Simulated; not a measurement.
# C2H4BCl: a spread of methods and bases, part 2 of 2

Gaussian basis; the settings change from run to run.

### Step 7. PBE-QIDH/cc-pVTZ

This run has the search for lower states set to off.

Input file in.yaml:

```yaml
crystal:
  periodic: [false, false, false]
  atoms:
    - {symbol: Cl, position_ang: [-2.492963, 0.742748, -0.419685]}
    - {symbol: B, position_ang: [-0.868601, 0.256381, -0.151999]}
    - {symbol: C, position_ang: [0.564674, 0.635234, 0.151611]}
    - {symbol: C, position_ang: [0.151335, -0.856990, -0.051372]}
    - {symbol: H, position_ang: [1.189731, 1.082855, -0.616086]}
    - {symbol: H, position_ang: [0.853673, 0.935026, 1.155114]}
    - {symbol: H, position_ang: [0.515255, -1.352287, -0.947284]}
    - {symbol: H, position_ang: [0.179096, -1.500065, 0.823901]}
basis:
  gaussian: {orbitals: cc-pVTZ}
hamiltonian: {xc: {name: PBE-QIDH}}
scf: {lower_state_search: off}
output: {forces: true}
```

Launch:

```sh
> dft run in.yaml --threads 2 --pin off --events-out ev --progress --plain --max-ram 4352MiB
```

Output, shortened:

```text
Functional definition: PBE-QIDH
  name "PBE-QIDH"
  cite "Brémond, Sancho-García, Pérez-Jiménez & Adamo, J. Chem. Phys. 141, 031101 (2014) doi:10.1063/1.4890314"
  cite "Perdew, Burke & Ernzerhof, Phys. Rev. Lett. 77, 3865 (1996) doi:10.1103/PhysRevLett.77.3865"
[...]
1026 factors; integrals over basis functions are off by at most 1.2e-3 eV
[...]
mean field -15322.68127258 eV, -563.0981506811 hartree, gradient 9.4e-7 eV, S^2 0.000000; 0 other end points of the search recorded, 0 dependent functions left out
8 core orbitals not correlated: weight in the atoms' cores, before any rotation towards them, 1.000 or more for the frozen orbitals, at most 0.000 for the correlated occupied ones
reference -15322.68128274 eV, -563.0981510545 hartree; 11, 11 occupied and 161, 161 virtual orbitals, 1026 factors
second order -18.95837737 eV of doubles, -0.00000000 eV of singles
[...]
Total energy: -15329.00074187 eV, -563.3303868937 hartree
Atom 0 at    -2.492963     0.742748    -0.419685 Å, force     0.030166    -0.009052     0.004984 eV/Å
Atom 1 at    -0.868601     0.256381    -0.151999 Å, force     0.005195    -0.001534     0.000804 eV/Å
Atom 2 at     0.564674     0.635234     0.151611 Å, force     0.146952     0.106604     0.036723 eV/Å
Atom 3 at     0.151335    -0.856990    -0.051372 Å, force     0.069808    -0.171533    -0.000980 eV/Å
Atom 4 at     1.189731     1.082855    -0.616086 Å, force    -0.120235    -0.099949     0.120956 eV/Å
Atom 5 at     0.853673     0.935026     1.155114 Å, force    -0.064921    -0.075584    -0.170686 eV/Å
Atom 6 at     0.515255    -1.352287    -0.947284 Å, force    -0.061186     0.113372     0.149917 eV/Å
Atom 7 at     0.179096    -1.500065     0.823901 Å, force    -0.005780     0.137675    -0.141718 eV/Å
Dipole moment:     0.176978    -0.052991     0.029166 e Å
Checks for a lower state left out: starts, cluster_reference, orbital_swaps, neighbouring_geometries, increment
```

Wall time 12 s (2 threads of Arm Neoverse V1, shared host).

Largest force 0.198 eV/Å, dipole 0.90 D.

### Step 8. B2PLYP/def2-TZVP

Options: unrestricted orbitals.

Edit in.yaml of step 7 so:

```diff
@@ -12,5 +12,5 @@
 basis:
-  gaussian: {orbitals: cc-pVTZ}
-hamiltonian: {xc: {name: PBE-QIDH}}
-scf: {lower_state_search: off}
+  gaussian: {orbitals: def2-TZVP}
+magnetization: {spin_polarized: true, initial_magnetization: 0}
+hamiltonian: {xc: {name: B2PLYP}}
 output: {forces: true}
```

The command is unchanged.

Output, shortened:

```text
Functional definition: B2PLYP
  name "B2PLYP"
  cite "Grimme, J. Chem. Phys. 124, 034108 (2006) doi:10.1063/1.2148954"
  cite "Becke, Phys. Rev. A 38, 3098 (1988) doi:10.1103/PhysRevA.38.3098"
  cite "Lee, Yang & Parr, Phys. Rev. B 37, 785 (1988) doi:10.1103/PhysRevB.37.785"
[...]
999 factors; integrals over basis functions are off by at most 9.8e-4 eV
[...]
mean field -15327.45845392 eV, -563.2737088572 hartree, gradient 3.0e-6 eV, S^2 0.000000; 0 other end points of the search recorded, 0 dependent functions left out
8 core orbitals not correlated: weight in the atoms' cores, before any rotation towards them, 1.000 or more for the frozen orbitals, at most 0.000 for the correlated occupied ones
reference -15327.45860818 eV, -563.2737145259 hartree; 11, 11 occupied and 135, 135 virtual orbitals, 999 factors
second order -20.03520570 eV of doubles, -0.00000000 eV of singles
[...]
Total energy: -15332.86811371 eV, -563.4725101877 hartree
Atom 0 at    -2.492963     0.742748    -0.419685 Å, force    -0.138564     0.041470    -0.022822 eV/Å
Atom 1 at    -0.868601     0.256381    -0.151999 Å, force     0.014756    -0.004398     0.002382 eV/Å
Atom 2 at     0.564674     0.635234     0.151611 Å, force     0.176921     0.283277     0.057155 eV/Å
Atom 3 at     0.151335    -0.856990    -0.051372 Å, force     0.004811    -0.337719    -0.027184 eV/Å
Atom 4 at     1.189731     1.082855    -0.616086 Å, force    -0.034296    -0.034101     0.048100 eV/Å
Atom 5 at     0.853673     0.935026     1.155114 Å, force    -0.013425    -0.024887    -0.062025 eV/Å
Atom 6 at     0.515255    -1.352287    -0.947284 Å, force    -0.015580     0.033601     0.057257 eV/Å
Atom 7 at     0.179096    -1.500065     0.823901 Å, force     0.005377     0.042757    -0.052862 eV/Å
Dipole moment:     0.161429    -0.048335     0.026604 e Å
```

Wall time 16 s (2 threads of Arm Neoverse V1, shared host); peak memory 0.8 GiB.

Largest force 0.339 eV/Å, dipole 0.82 D, ⟨S²⟩ 0.000.

### Step 9. LC-wPBE/ANO-RCC-VTZP

This run has charge +1, multiplicity 2, restricted open-shell orbitals, relativity set to none, high accuracy.

Edit in.yaml of step 8 so:

```diff
@@ -12,5 +12,7 @@
 basis:
-  gaussian: {orbitals: def2-TZVP}
-magnetization: {spin_polarized: true, initial_magnetization: 0}
-hamiltonian: {xc: {name: B2PLYP}}
+  gaussian: {orbitals: ANO-RCC-VTZP}
+total_charge: 1
+magnetization: {spin_polarized: false, initial_magnetization: 1}
+hamiltonian: {xc: {name: LC-wPBE}, pseudopotentials: {relativity: none}}
+accuracy: high
 output: {forces: true}
```

Launched as before.

Output, shortened:

```text
Functional definition: LC-wPBE
  name "LC-wPBE"
  cite "Vydrov & Scuseria, J. Chem. Phys. 125, 234109 (2006) doi:10.1063/1.2409292"
  cite "Heyd & Scuseria, J. Chem. Phys. 120, 7274 (2004) doi:10.1063/1.1668634"
  cite "Ernzerhof & Perdew, J. Chem. Phys. 109, 3313 (1998) doi:10.1063/1.476928"
  cite "Perdew, Burke & Ernzerhof, Phys. Rev. Lett. 77, 3865 (1996) doi:10.1103/PhysRevLett.77.3865"
  parent pbe
[...]
3349 factors; integrals over basis functions are off by at most 3.6e-9 eV
762 factors; integrals over basis functions are off by at most 1.6e-9 eV
[...]
mean field -15314.13603684 eV, -562.7841190595 hartree, gradient 9.6e-8 eV, S^2 0.750000; 2 other end points of the search recorded, 0 dependent functions left out
[...]
reference -15314.13603684 eV, -562.7841190595 hartree; 19, 18 occupied and 161, 162 virtual orbitals, 3349 factors
WARN: the results are in doubt because the basis set is contracted for relativity, which is off
Total energy: -15314.13603684 eV, -562.7841190595 hartree
Atom 0 at    -2.492963     0.742748    -0.419685 Å, force     2.495061    -0.747086     0.411183 eV/Å
Atom 1 at    -0.868601     0.256381    -0.151999 Å, force    -6.300840     1.886572    -1.038326 eV/Å
Atom 2 at     0.564674     0.635234     0.151611 Å, force     2.552253    -3.035841     0.230758 eV/Å
Atom 3 at     0.151335    -0.856990    -0.051372 Å, force     3.714223     1.159568     0.801839 eV/Å
Atom 4 at     1.189731     1.082855    -0.616086 Å, force    -0.560519     0.192432    -0.417904 eV/Å
Atom 5 at     0.853673     0.935026     1.155114 Å, force    -0.679810     0.140030     0.210414 eV/Å
Atom 6 at     0.515255    -1.352287    -0.947284 Å, force    -0.550612     0.228398    -0.413148 eV/Å
Atom 7 at     0.179096    -1.500065     0.823901 Å, force    -0.669756     0.175927     0.215185 eV/Å
Dipole moment:     0.663193    -0.198573     0.109289 e Å
In doubt: the basis set is contracted for relativity, which is off
```

It took 3.3 min on 2 threads of Arm Neoverse V1, shared host; peak memory 1.2 GiB.

Largest force 6.659 eV/Å. The log holds a warning on this run.

### Step 10. rPW86-PBE/aug-pcseg-2

Options: a grid of angular degree 23.

Edit in.yaml of step 9 so:

```diff
@@ -12,7 +12,4 @@
 basis:
-  gaussian: {orbitals: ANO-RCC-VTZP}
-total_charge: 1
-magnetization: {spin_polarized: false, initial_magnetization: 1}
-hamiltonian: {xc: {name: LC-wPBE}, pseudopotentials: {relativity: none}}
-accuracy: high
+  gaussian: {orbitals: aug-pcseg-2, final_grid: {core_spheres: 8, valence_spheres: 7, degree: 23}}
+hamiltonian: {xc: {name: rPW86-PBE}}
 output: {forces: true}
```

The command is unchanged.

Output, shortened:

```text
Functional definition: rPW86-PBE
  name "rPW86-PBE"
  cite "Murray, Lee & Langreth, J. Chem. Theory Comput. 5, 2754 (2009) doi:10.1021/ct900365q"
  cite "Perdew, Burke & Ernzerhof, Phys. Rev. Lett. 77, 3865 (1996) doi:10.1103/PhysRevLett.77.3865"
  parent pbe
[...]
1167 factors; their error is unknown
[...]
mean field -15356.80758216 eV, -564.3522694265 hartree, gradient 7.6e-6 eV, S^2 0.000000; 0 other end points of the search recorded, 0 dependent functions left out
[...]
reference -15356.80772684 eV, -564.3522747432 hartree; 19, 19 occupied and 261, 261 virtual orbitals, 1167 factors
Total energy: -15356.80772684 eV, -564.3522747432 hartree
Atom 0 at    -2.492963     0.742748    -0.419685 Å, force    -0.363563     0.108840    -0.059901 eV/Å
Atom 1 at    -0.868601     0.256381    -0.151999 Å, force     0.118653    -0.035509     0.019507 eV/Å
Atom 2 at     0.564674     0.635234     0.151611 Å, force     0.111529     0.272536     0.043852 eV/Å
Atom 3 at     0.151335    -0.856990    -0.051372 Å, force    -0.045064    -0.292463    -0.032877 eV/Å
Atom 4 at     1.189731     1.082855    -0.616086 Å, force     0.075482     0.059932    -0.046783 eV/Å
Atom 5 at     0.853673     0.935026     1.155114 Å, force     0.051400     0.049368     0.080032 eV/Å
Atom 6 at     0.515255    -1.352287    -0.947284 Å, force     0.037788    -0.076046    -0.065324 eV/Å
Atom 7 at     0.179096    -1.500065     0.823901 Å, force     0.013773    -0.086658     0.061494 eV/Å
Dipole moment:     0.169457    -0.050739     0.027926 e Å
```

Wall time 4.3 s (2 threads of Arm Neoverse V1, shared host).

Largest force 0.384 eV/Å, dipole 0.86 D.

### Step 11. All runs side by side

| level | charge | multiplicity | geometry | functions | energy (eV) | time |
| --- | --- | --- | --- | --- | --- | --- |
| revPBE0/cc-pVTZ-DK | 0 | 3 | relaxed, point charge | 180 | -15373.207 | 7 s |
| rPW86-PBE/6-31G* | 0 | 1 | shaken, point charge | 72 | -15349.305 | 8 s |
| revPBE0/def2-TZVP | 0 | 1 | relaxed | 154 | -15336.561 | 2.9 s |
| SPW92/ANO-RCC-VTZP | 0 | 1 | shaken, point charge | 180 | -15307.334 | 3 s |
| B2GP-PLYP/ANO-RCC-VTZP | 0 | 1 | relaxed | 180 | -15371.077 | 13 s |
| PBE-QIDH/cc-pVTZ | 0 | 1 | relaxed | 180 | -15329.001 | 12 s |
| B2PLYP/def2-TZVP | 0 | 1 | relaxed | 154 | -15332.868 | 16 s |
| LC-wPBE/ANO-RCC-VTZP | 1 | 2 | relaxed | 180 | -15314.136 | 3.3 min |
| rPW86-PBE/aug-pcseg-2 | 0 | 1 | relaxed | 280 | -15356.808 | 4.3 s |

### Step 12. What came out

The summary covers parts 1 to 2.

| quantity | value |
| --- | --- |
| runs | 9 |
| quickest | revPBE0/def2-TZVP, 2.9 s |
| slowest | LC-wPBE/ANO-RCC-VTZP, 3.3 min |
| spread of total energies, same state and geometry | 42.1 eV |
| dipole, same state and geometry | 0.82 to 0.90 D |

LC-wPBE/ANO-RCC-VTZP took 70 times as long as revPBE0/def2-TZVP. The jobs differ in tasks and options as well as level. Total energies at one charge and spin differ by 42 eV between levels, so only differences within one level mean anything. Some of these runs are scalar-relativistic and others not, which shifts the totals of all-electron atoms past neon by eV; core potentials, where a basis has them, take the core out of the total altogether. At the PBE0-D4/def2-TZVP geometry and in the same state, runs without warnings or point charges leave forces up to 0.38 eV/Å (rPW86-PBE/aug-pcseg-2). At that geometry and state the dipole changes by 10 % between the lowest and highest value.
